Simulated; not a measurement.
**LuSi2: the effect of functional**

Crystal: LuSi2.

```
Lu Si
1.0
     3.75000    0.00000    0.00000
    -1.87500    3.24760    0.00000
     0.00000    0.00000    4.05000
Lu Si
1 2
Direct
  0.00000 0.00000 0.00000
  0.66667 0.33333 0.50000
  0.33333 0.66667 0.50000
```

Alike in all runs:

* Program: an electronic-structure code
* Potentials or basis: built-in PAW
* k mesh: 5 × 5 × 4
* Occupations: fermi-dirac, width 0.05 eV
* Spin: no spin polarisation

| functional | cutoff | pressure (GPa) |
| --- | --- | --- |
| LDA | 420 eV (not typed: the program's choice for these potentials) | ? |
| PBEsol | 420 eV (not typed: the program's choice for these potentials) | 13.4 |
| r2SCAN | 500 eV (not typed: the program's choice for these potentials) | 15.8 |
| HSE06 | 420 eV (not typed: the program's choice for these potentials) | 16.9 |
| PBE0 | 420 eV (not typed: the program's choice for these potentials) | 16.5 |
| r2SCAN0 | 500 eV (not typed: the program's choice for these potentials) | 15.9 |

Task: What does the run with functional LDA give?

Result: Pressure 9.8 GPa.

Caveats: all runs use coarse meshes; the PAW data sets come from PBE, with cores solved anew for the run's functional, which leaves a small shift of forces and pressure; the thresholds are loose for stress (some runs).

Wall-clock times with 3 atoms in the input: PBEsol band structure, 2.6 s; LDA band structure, 3.8 s; r2SCAN band structure, 4.4 s; PBE0 single point, 23 s; r2SCAN0 single point, 31 s; HSE06 band structure, 3.4 min. They ran on 2 threads of Arm Neoverse V2. Each time covers all that its run computed. The hosts were shared with other jobs. The program was a development build.
